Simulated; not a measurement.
**CH7BSi2: single points with varied inputs**

Aim: run CH7BSi2 under a spread of inputs, and see what each costs and gives.

Computed with an electronic-structure code, Gaussian basis. Level: the settings change from run to run.

## 1. The relaxed structure

An earlier PBE0-D4 in a triple-zeta def2 set relaxation fixed the geometry.

11 atoms, charge 0, spin multiplicity 1.

Atoms are counted from 1 here; the program's logs count them from 0.

Bond lengths: B1–C2 1.509 Å, B1–H5 1.198 Å, B1–H6 1.203 Å, C2–Si3 1.878 Å, C2–Si4 1.972 Å, C2–H7 1.089 Å, Si3–Si4 2.236 Å, Si3–H8 1.480 Å, Si3–H9 1.478 Å, Si4–H10 1.479 Å, Si4–H11 1.481 Å. Angles: C2–B1–H5 121.1°, C2–B1–H6 120.1°, H5–B1–H6 118.8°, B1–C2–Si3 120.7°, B1–C2–Si4 95.1°, B1–C2–H7 118.8°, Si3–C2–Si4 71.0°, Si3–C2–H7 119.6°, Si4–C2–H7 113.1°, C2–Si3–Si4 56.5°, C2–Si3–H8 115.6°, C2–Si3–H9 117.1°, Si4–Si3–H8 117.9°, Si4–Si3–H9 123.1°, H8–Si3–H9 114.1°, C2–Si4–Si3 52.6°, C2–Si4–H10 116.4°, C2–Si4–H11 111.8° and more.

## 2. LC-wPBE/STO-3G

Options: high accuracy.

Contents of in.yaml:

```yaml
crystal:
  periodic: [false, false, false]
  atoms:
    - {symbol: B, position_ang: [-0.775000, 1.351717, -0.300851]}
    - {symbol: C, position_ang: [-0.791349, -0.131631, -0.022764]}
    - {symbol: Si, position_ang: [0.304553, -0.867577, 1.313640]}
    - {symbol: Si, position_ang: [0.999938, -0.471364, -0.774572]}
    - {symbol: H, position_ang: [-1.530964, 1.840855, -1.091450]}
    - {symbol: H, position_ang: [0.036877, 2.057002, 0.237705]}
    - {symbol: H, position_ang: [-1.568373, -0.742906, -0.478387]}
    - {symbol: H, position_ang: [0.002228, -2.266937, 1.688091]}
    - {symbol: H, position_ang: [0.648342, 0.002871, 2.458031]}
    - {symbol: H, position_ang: [1.765716, 0.715526, -1.214670]}
    - {symbol: H, position_ang: [0.973135, -1.544559, -1.794175]}
basis:
  gaussian: {orbitals: STO-3G}
hamiltonian: {xc: {name: LC-wPBE}}
accuracy: high
output: {forces: true}
```

Command:

```
> dft run in.yaml --threads 2 --pin off --events-out ev --progress --plain --max-ram 4352MiB
```

Log:

```text
Functional definition: LC-wPBE
  name "LC-wPBE"
  cite "Vydrov & Scuseria, J. Chem. Phys. 125, 234109 (2006) doi:10.1063/1.2409292"
  cite "Heyd & Scuseria, J. Chem. Phys. 120, 7274 (2004) doi:10.1063/1.1668634"
  cite "Ernzerhof & Perdew, J. Chem. Phys. 109, 3313 (1998) doi:10.1063/1.476928"
  cite "Perdew, Burke & Ernzerhof, Phys. Rev. Lett. 77, 3865 (1996) doi:10.1103/PhysRevLett.77.3865"
  parent pbe
  parameter omega = 0.4/bohr
  exchange = pbe_x_sr(omega) + exact_x_lr(omega)
  correlation = pbe_c
755 factors; integrals over basis functions are off by at most 1.4e-8 eV
343 factors; integrals over basis functions are off by at most 1.1e-9 eV
mean field evaluation 1: about -17368.8967 eV, gradient 1.7e1 eV
mean field evaluation 2: about -17369.9694 eV, gradient 6.8e0 eV
mean field evaluation 4: about -17370.1192 eV, gradient 5.6e-1 eV
mean field evaluation 8: about -17369.9681 eV, gradient 8.2e-3 eV
mean field evaluation 16: about -17369.9681 eV, gradient 9.7e-7 eV
mean field -17369.96808262 eV, -638.3345532492 hartree, gradient 2.9e-8 eV, S^2 0.000000; 0 other end points of the search recorded, 0 dependent functions left out
the calculation of the forces begins
reference -17369.96808262 eV, -638.3345532492 hartree; 23, 23 occupied and 12, 12 virtual orbitals, 755 factors
Total energy: -17369.96808262 eV, -638.3345532492 hartree
Atom 0 at    -0.775000     1.351717    -0.300851 Å, force    -0.017744     0.198173     0.050445 eV/Å
Atom 1 at    -0.791349    -0.131631    -0.022764 Å, force     0.558648     0.480342    -0.198716 eV/Å
Atom 2 at     0.304553    -0.867577     1.313640 Å, force     0.526148    -0.032456    -0.837003 eV/Å
Atom 3 at     0.999938    -0.471364    -0.774572 Å, force    -0.444003    -0.137047     0.813157 eV/Å
Atom 4 at    -1.530964     1.840855    -1.091450 Å, force     0.612896    -0.311903     0.474753 eV/Å
Atom 5 at     0.036877     2.057002     0.237705 Å, force    -0.692999    -0.487824    -0.397696 eV/Å
Atom 6 at    -1.568373    -0.742906    -0.478387 Å, force    -0.101616    -0.003183     0.074179 eV/Å
Atom 7 at     0.002228    -2.266937     1.688091 Å, force     0.222122     1.041260    -0.252759 eV/Å
Atom 8 at     0.648342     0.002871     2.458031 Å, force    -0.210949    -0.631376    -0.827339 eV/Å
Atom 9 at     1.765716     0.715526    -1.214670 Å, force    -0.481701    -0.913930     0.351820 eV/Å
Atom 10 at     0.973135    -1.544559    -1.794175 Å, force     0.029197     0.797944     0.749159 eV/Å
Dipole moment:     0.335126    -0.421139     0.085683 e Å
```

Run time: 2.6 s. Hardware: 2 threads of Arm Neoverse V2, shared host.

Largest force 1.095 eV/Å, dipole 2.62 D.

## 3. HSE06/def2-SVPD

Set apart from the defaults: charge +1, multiplicity 2, D3(BJ) dispersion, high accuracy.

Edit in.yaml of step 2 so:

```diff
@@ -15,4 +15,6 @@
 basis:
-  gaussian: {orbitals: STO-3G}
-hamiltonian: {xc: {name: LC-wPBE}}
+  gaussian: {orbitals: def2-SVPD}
+total_charge: 1
+magnetization: {spin_polarized: true, initial_magnetization: 1}
+hamiltonian: {xc: {name: HSE06}, dispersion: d3bj}
 accuracy: high
```

Same command.

Log:

```text
Functional definition: HSE06
  name "HSE06"
  cite "Heyd, Scuseria & Ernzerhof, J. Chem. Phys. 118, 8207 (2003) doi:10.1063/1.1564060"
  cite "Krukau, Vydrov, Izmaylov & Scuseria, J. Chem. Phys. 125, 224106 (2006) doi:10.1063/1.2404663"
  cite "Heyd & Scuseria, J. Chem. Phys. 120, 7274 (2004) doi:10.1063/1.1668634"
  cite "Ernzerhof & Perdew, J. Chem. Phys. 109, 3313 (1998) doi:10.1063/1.476928"
  cite "Perdew, Burke & Ernzerhof, Phys. Rev. Lett. 77, 3865 (1996) doi:10.1103/PhysRevLett.77.3865"
  parent pbe
  parameter a = 0.25
  parameter omega = 0.11/bohr
  # The whole range is PBE's own exchange, as in plane waves. The composition of these papers is wPBEh.
  exchange = pbe_x - a*pbe_x_sr(omega) + a*exact_x_sr(omega)
  correlation = pbe_c
2873 factors; integrals over basis functions are off by at most 3.7e-9 eV
165 factors; integrals over basis functions are off by at most 1.0e-9 eV
mean field evaluation 1: about -17545.0278 eV, gradient 4.6e1 eV
mean field evaluation 2: about -17499.7951 eV, gradient 8.6e1 eV
mean field evaluation 4: about -17555.9833 eV, gradient 8.2e0 eV
mean field evaluation 8: about -17556.5987 eV, gradient 5.1e-1 eV
mean field evaluation 16: about -17556.6013 eV, gradient 1.1e-3 eV
mean field evaluation 32: about -17555.5644 eV, gradient 6.5e0 eV
mean field -17556.60128185 eV, -645.1931968162 hartree, gradient 2.7e-8 eV, S^2 0.754478; 2 other end points of the search recorded, 0 dependent functions left out
the calculation of the forces begins
reference -17556.60128827 eV, -645.1931970521 hartree; 23, 22 occupied and 121, 122 virtual orbitals, 2873 factors
Total energy: -17556.79408375 eV, -645.2002821553 hartree
Atom 0 at    -0.775000     1.351717    -0.300851 Å, force     0.419518     0.940058     0.422452 eV/Å
Atom 1 at    -0.791349    -0.131631    -0.022764 Å, force     0.748256    -0.368265    -0.152329 eV/Å
Atom 2 at     0.304553    -0.867577     1.313640 Å, force    -1.918405    -0.252227     2.693342 eV/Å
Atom 3 at     0.999938    -0.471364    -0.774572 Å, force    -0.169292     0.655459    -2.939641 eV/Å
Atom 4 at    -1.530964     1.840855    -1.091450 Å, force    -0.337722    -0.095863     0.046204 eV/Å
Atom 5 at     0.036877     2.057002     0.237705 Å, force     0.157919     0.099312    -0.111157 eV/Å
Atom 6 at    -1.568373    -0.742906    -0.478387 Å, force     0.083702    -0.801380    -0.188802 eV/Å
Atom 7 at     0.002228    -2.266937     1.688091 Å, force     0.187728    -0.121781    -0.202605 eV/Å
Atom 8 at     0.648342     0.002871     2.458031 Å, force     0.436054     0.170477    -0.178213 eV/Å
Atom 9 at     1.765716     0.715526    -1.214670 Å, force     0.279615     0.020428     0.387767 eV/Å
Atom 10 at     0.973135    -1.544559    -1.794175 Å, force     0.112627    -0.246217     0.222983 eV/Å
Dipole moment:     0.215648    -0.298428     0.030781 e Å
```

Wall time 22 s (2 threads of Arm Neoverse V2, shared host); peak memory 0.92 GiB.

Largest force 3.316 eV/Å, ⟨S²⟩ 0.754.

## 4. r2SCAN50/STO-3G

Options: a grid of angular degree 23, D4 dispersion, relativity set to scalar, high accuracy.

Edit in.yaml of step 3 so:

```diff
@@ -15,6 +15,4 @@
 basis:
-  gaussian: {orbitals: def2-SVPD}
-total_charge: 1
-magnetization: {spin_polarized: true, initial_magnetization: 1}
-hamiltonian: {xc: {name: HSE06}, dispersion: d3bj}
+  gaussian: {orbitals: STO-3G, final_grid: {core_spheres: 8, valence_spheres: 7, degree: 23}}
+hamiltonian: {xc: {name: r2SCAN50}, dispersion: d4, pseudopotentials: {relativity: scalar}}
 accuracy: high
```

Launched as before.

Log:

```text
Functional definition: r2SCAN50
  name "r2SCAN50"
  cite "Bursch, Neugebauer, Ehlert & Grimme, J. Chem. Phys. 156, 134105 (2022) doi:10.1063/5.0086040"
  cite "Furness, Kaplan, Ning, Perdew & Sun, J. Phys. Chem. Lett. 11, 8208 (2020) doi:10.1021/acs.jpclett.0c02405"
  cite "Furness, Kaplan, Ning, Perdew & Sun, J. Phys. Chem. Lett. 11, 9248 (2020) doi:10.1021/acs.jpclett.0c03077"
  parent r2scan
  parameter a = 0.5
  parameter k0 = 0.174
  parameter k1 = 0.065
  parameter a1 = 4.9479
  exchange = (1 - a)*r2scan_x(k0 = k0, k1 = k1, a1 = a1) + a*exact_x
  correlation = r2scan_c
755 factors; integrals over basis functions are off by at most 1.3e-8 eV
mean field evaluation 1: about -17400.0109 eV, gradient 1.6e1 eV
mean field evaluation 2: about -17400.8274 eV, gradient 8.8e0 eV
mean field evaluation 4: about -17401.0843 eV, gradient 5.3e-1 eV
mean field evaluation 8: about -17401.0324 eV, gradient 1.0e-2 eV
mean field evaluation 16: about -17401.0324 eV, gradient 1.8e-6 eV
mean field -17401.03243872 eV, -639.4761472794 hartree, gradient 3.0e-8 eV, S^2 0.000000; 0 other end points of the search recorded, 0 dependent functions left out
the calculation of the forces begins
reference -17401.03243919 eV, -639.4761472969 hartree; 23, 23 occupied and 12, 12 virtual orbitals, 755 factors
Total energy: -17401.11462116 eV, -639.4791674287 hartree
Relativity: scalar
Atom 0 at    -0.775000     1.351717    -0.300851 Å, force    -0.055584     0.193499     0.052892 eV/Å
Atom 1 at    -0.791349    -0.131631    -0.022764 Å, force     0.460149     0.607974    -0.248546 eV/Å
Atom 2 at     0.304553    -0.867577     1.313640 Å, force     0.424236    -0.080656    -0.651203 eV/Å
Atom 3 at     0.999938    -0.471364    -0.774572 Å, force    -0.290210    -0.163284     0.527406 eV/Å
Atom 4 at    -1.530964     1.840855    -1.091450 Å, force     0.805802    -0.433271     0.664337 eV/Å
Atom 5 at     0.036877     2.057002     0.237705 Å, force    -0.892915    -0.678466    -0.528648 eV/Å
Atom 6 at    -1.568373    -0.742906    -0.478387 Å, force     0.156445     0.168439     0.200211 eV/Å
Atom 7 at     0.002228    -2.266937     1.688091 Å, force     0.257006     1.258067    -0.307893 eV/Å
Atom 8 at     0.648342     0.002871     2.458031 Å, force    -0.280217    -0.756817    -0.997308 eV/Å
Atom 9 at     1.765716     0.715526    -1.214670 Å, force    -0.612928    -1.081369     0.403342 eV/Å
Atom 10 at     0.973135    -1.544559    -1.794175 Å, force     0.028216     0.965882     0.885410 eV/Å
Dipole moment:     0.325139    -0.420980     0.096532 e Å
```

Run time: 1.2 s. Hardware: 2 threads of Arm Neoverse V2, shared host.

Largest force 1.320 eV/Å, dipole 2.60 D.

## 5. B2PLYP/def2-TZVPD

Options: charge +1, multiplicity 2, the search for lower states set to light.

Edit in.yaml of step 4 so:

```diff
@@ -15,5 +15,6 @@
 basis:
-  gaussian: {orbitals: STO-3G, final_grid: {core_spheres: 8, valence_spheres: 7, degree: 23}}
-hamiltonian: {xc: {name: r2SCAN50}, dispersion: d4, pseudopotentials: {relativity: scalar}}
-accuracy: high
-output: {forces: true}
+  gaussian: {orbitals: def2-TZVPD}
+total_charge: 1
+magnetization: {spin_polarized: true, initial_magnetization: 1}
+hamiltonian: {xc: {name: B2PLYP}}
+scf: {lower_state_search: light}
```

Launched as before.

Log:

```text
Functional definition: B2PLYP
  name "B2PLYP"
  cite "Grimme, J. Chem. Phys. 124, 034108 (2006) doi:10.1063/1.2148954"
  cite "Becke, Phys. Rev. A 38, 3098 (1988) doi:10.1103/PhysRevA.38.3098"
  cite "Lee, Yang & Parr, Phys. Rev. B 37, 785 (1988) doi:10.1103/PhysRevB.37.785"
  parameter a = 0.53
  parameter c = 0.27
  exchange = (1 - a)*b88_x + a*exact_x
  correlation = (1 - c)*lyp_c + c*(mp2_os + mp2_ss)
1511 factors; integrals over basis functions are off by at most 7.9e-4 eV
mean field evaluation 1: about -17550.7607 eV, gradient 4.3e1 eV
mean field evaluation 2: about -17550.7955 eV, gradient 4.3e1 eV
mean field evaluation 4: about -17560.2521 eV, gradient 5.5e0 eV
mean field evaluation 8: about -17560.4817 eV, gradient 5.4e-1 eV
mean field evaluation 16: about -17560.4872 eV, gradient 5.7e-3 eV
mean field evaluation 32: about -17559.3613 eV, gradient 7.3e0 eV
mean field -17560.48721144 eV, -645.3360020946 hartree, gradient 8.5e-7 eV, S^2 0.757470; 2 other end points of the search recorded, 0 dependent functions left out
12 core orbitals not correlated: weight in the atoms' cores, before any rotation towards them, 1.000 or more for the frozen orbitals, at most 0.000 for the correlated occupied ones
reference -17560.48740206 eV, -645.3360090997 hartree; 11, 10 occupied and 200, 201 virtual orbitals, 1511 factors
second order -15.84262278 eV of doubles, -0.00000000 eV of singles
Total energy: -17564.76491021 eV, -645.4932046248 hartree
```

It took 18 s on 2 threads of Arm Neoverse V2, shared host; peak memory 0.78 GiB.

⟨S²⟩ 0.757.

## 6. RPA/def2-TZVP

Options: relativity set to none.

Edit in.yaml of step 5 so:

```diff
@@ -15,6 +15,4 @@
 basis:
-  gaussian: {orbitals: def2-TZVPD}
-total_charge: 1
-magnetization: {spin_polarized: true, initial_magnetization: 1}
-hamiltonian: {xc: {name: B2PLYP}}
-scf: {lower_state_search: light}
+  gaussian: {orbitals: def2-TZVP}
+hamiltonian: {xc: {name: PBE0}, pseudopotentials: {relativity: none}}
+correlation: {method: rpa}
```

The command is unchanged.

Log:

```text
Functional definition: PBE0
  name "PBE0"
  cite "Adamo & Barone, J. Chem. Phys. 110, 6158 (1999) doi:10.1063/1.478522"
  cite "Perdew, Burke & Ernzerhof, Phys. Rev. Lett. 77, 3865 (1996) doi:10.1103/PhysRevLett.77.3865"
  parent pbe
  parameter a = 0.25
  parameter kappa = 0.804
  parameter beta = 0.06672455060314922
  exchange = (1 - a)*pbe_x(kappa = kappa, mu = beta*pi^2/3) + a*exact_x
  correlation = pbe_c(beta = beta)
1170 factors; integrals over basis functions are off by at most 1.1e-3 eV
mean field evaluation 1: about -17565.5580 eV, gradient 5.5e1 eV
mean field evaluation 2: about -17565.7642 eV, gradient 5.4e1 eV
mean field evaluation 4: about -17573.0940 eV, gradient 6.8e0 eV
mean field evaluation 8: about -17573.2567 eV, gradient 7.9e-1 eV
mean field evaluation 16: about -17573.2586 eV, gradient 1.7e-4 eV
mean field -17573.25857848 eV, -645.8053411766 hartree, gradient 9.2e-6 eV, S^2 0.000000; 0 other end points of the search recorded, 0 dependent functions left out
12 core orbitals not correlated: weight in the atoms' cores, before any rotation towards them, 1.000 or more for the frozen orbitals, at most 0.000 for the correlated occupied ones
reference -17536.37014597 eV, -644.4497162857 hartree; 11, 11 occupied and 155, 155 virtual orbitals, 1170 factors
Total energy: -17558.99320274 eV, -645.2810982875 hartree
```

It took 6.5 s on 2 threads of Arm Neoverse V2, shared host.

## 7. wB97/cc-pVTZ-DK

Set apart from the defaults: the search for lower states set to off.

Edit in.yaml of step 6 so:

```diff
@@ -15,4 +15,4 @@
 basis:
-  gaussian: {orbitals: def2-TZVP}
-hamiltonian: {xc: {name: PBE0}, pseudopotentials: {relativity: none}}
-correlation: {method: rpa}
+  gaussian: {orbitals: cc-pVTZ-DK}
+hamiltonian: {xc: {name: wB97}}
+scf: {lower_state_search: off}
```

Same command.

Log:

```text
Functional definition: wB97
  name "wB97"
  cite "Chai & Head-Gordon, J. Chem. Phys. 128, 084106 (2008) doi:10.1063/1.2834918"
  cite "Becke, J. Chem. Phys. 107, 8554 (1997) doi:10.1063/1.475007"
  parameter omega = 0.4/bohr
  parameter cx1 = 1.13116
  parameter cx2 = -2.74915
  parameter cx3 = 12.0900
  parameter cx4 = -5.71642
  parameter css1 = -2.55352
  parameter css2 = 11.8926
  parameter css3 = -26.9452
  parameter css4 = 17.0927
  parameter cos1 = 3.99051
  parameter cos2 = -17.0066
  parameter cos3 = 1.07292
  parameter cos4 = 8.88211
  # The coefficients of nought are those of the uniform gas.
  exchange = spin_sum(e_x_unif_sr(omega)*poly(b97_u_x, 1, cx1, cx2, cx3, cx4)) + exact_x_lr(omega)
  correlation = spin_sum(e_c_pw_same_spin*poly(b97_u_same, 1, css1, css2, css3, css4))
      + integral(e_c_pw_opposite_spin*poly(b97_u_opposite, 1, cos1, cos2, cos3, cos4))
these checks for a lower state are left out or cut short: stability, starts, cluster_reference, orbital_swaps, neighbouring_geometries, increment
1336 factors; their error is unknown
477 factors; integrals over basis functions are off by at most 2.6e-5 eV
mean field evaluation 1: about -17612.0378 eV, gradient 3.5e1 eV
mean field evaluation 2: about -17613.3201 eV, gradient 2.8e1 eV
mean field evaluation 4: about -17615.3477 eV, gradient 7.5e-1 eV
mean field evaluation 8: about -17615.2852 eV, gradient 3.5e-1 eV
mean field evaluation 16: about -17615.2853 eV, gradient 2.4e-5 eV
mean field -17615.28533056 eV, -647.3497958289 hartree, gradient 6.5e-6 eV, S^2 0.000000; 0 other end points of the search recorded, 0 dependent functions left out
reference -17615.28531816 eV, -647.3497953733 hartree; 23, 23 occupied and 203, 203 virtual orbitals, 1336 factors
Total energy: -17615.28531816 eV, -647.3497953733 hartree
Relativity: scalar
Checks for a lower state left out: stability, starts, cluster_reference, orbital_swaps, neighbouring_geometries, increment
```

Wall time 5.5 s (2 threads of Arm Neoverse V2, shared host).

## 8. RPBE/cc-pVTZ

Set apart from the defaults: atoms shaken by 0.08 Å, D3(BJ) dispersion.

Contents of in.yaml:

```yaml
crystal:
  periodic: [false, false, false]
  atoms:
    - {symbol: B, position_ang: [-0.609959, 1.345331, -0.248116]}
    - {symbol: C, position_ang: [-1.017838, -0.031362, 0.040969]}
    - {symbol: Si, position_ang: [0.288058, -0.916343, 1.232848]}
    - {symbol: Si, position_ang: [0.918146, -0.358606, -0.663024]}
    - {symbol: H, position_ang: [-1.559839, 1.907219, -1.113769]}
    - {symbol: H, position_ang: [0.175905, 2.037462, 0.358632]}
    - {symbol: H, position_ang: [-1.664928, -0.705461, -0.496067]}
    - {symbol: H, position_ang: [0.003840, -2.228417, 1.696974]}
    - {symbol: H, position_ang: [0.722052, 0.032393, 2.593046]}
    - {symbol: H, position_ang: [1.722796, 0.728815, -1.210034]}
    - {symbol: H, position_ang: [0.836455, -1.501055, -1.741360]}
basis:
  gaussian: {orbitals: cc-pVTZ}
hamiltonian: {xc: {name: RPBE}, dispersion: d3bj}
output: {forces: true}
```

Same command.

Log:

```text
Functional definition: RPBE
  name "RPBE"
  cite "Hammer, Hansen & Nørskov, Phys. Rev. B 59, 7413 (1999) doi:10.1103/PhysRevB.59.7413"
  cite "Perdew, Burke & Ernzerhof, Phys. Rev. Lett. 77, 3865 (1996) doi:10.1103/PhysRevLett.77.3865"
  parameter kappa = 0.804
  parameter beta = 0.06672455060314922
  exchange = rpbe_x(kappa = kappa, mu = beta*pi^2/3)
  correlation = pbe_c(beta = beta)
1346 factors; their error is unknown
mean field evaluation 1: about -17569.3069 eV, gradient 6.2e1 eV
mean field evaluation 2: about -17509.0945 eV, gradient 1.4e2 eV
mean field evaluation 4: about -17579.3003 eV, gradient 1.1e1 eV
mean field evaluation 8: about -17579.7696 eV, gradient 6.6e-2 eV
mean field evaluation 16: about -17579.7128 eV, gradient 3.6e-4 eV
mean field -17579.71277391 eV, -646.0425284839 hartree, gradient 9.8e-6 eV, S^2 0.000000; 0 other end points of the search recorded, 0 dependent functions left out
the calculation of the forces begins
reference -17579.71281939 eV, -646.0425301554 hartree; 23, 23 occupied and 203, 203 virtual orbitals, 1346 factors
Total energy: -17581.49563047 eV, -646.1080472541 hartree
Atom 0 at    -0.609959     1.345331    -0.248116 Å, force    -3.000176     2.298489    -1.681163 eV/Å
Atom 1 at    -1.017838    -0.031362     0.040969 Å, force     2.285396    -1.743144     1.248050 eV/Å
Atom 2 at     0.288058    -0.916343     1.232848 Å, force    -0.808512     2.171826     4.253831 eV/Å
Atom 3 at     0.918146    -0.358606    -0.663024 Å, force     0.336521    -0.639329    -3.681688 eV/Å
Atom 4 at    -1.559839     1.907219    -1.113769 Å, force     2.041409    -0.532538     1.225216 eV/Å
Atom 5 at     0.175905     2.037462     0.358632 Å, force     0.072013    -0.357230    -0.202777 eV/Å
Atom 6 at    -1.664928    -0.705461    -0.496067 Å, force    -0.547408     0.113112    -0.323882 eV/Å
Atom 7 at     0.003840    -2.228417     1.696974 Å, force    -0.193413    -1.486982     0.240615 eV/Å
Atom 8 at     0.722052     0.032393     2.593046 Å, force    -0.562126    -1.087083    -1.691858 eV/Å
Atom 9 at     1.722796     0.728815    -1.210034 Å, force     0.396464     0.467701    -0.083256 eV/Å
Atom 10 at     0.836455    -1.501055    -1.741360 Å, force    -0.020168     0.795178     0.696912 eV/Å
Dipole moment:     0.204625    -0.425997     0.018758 e Å
```

Run time: 3.4 s. Hardware: 2 threads of Arm Neoverse V2, shared host.

Largest force 4.844 eV/Å, dipole 2.27 D.

(Continued in part 2 of 2.)
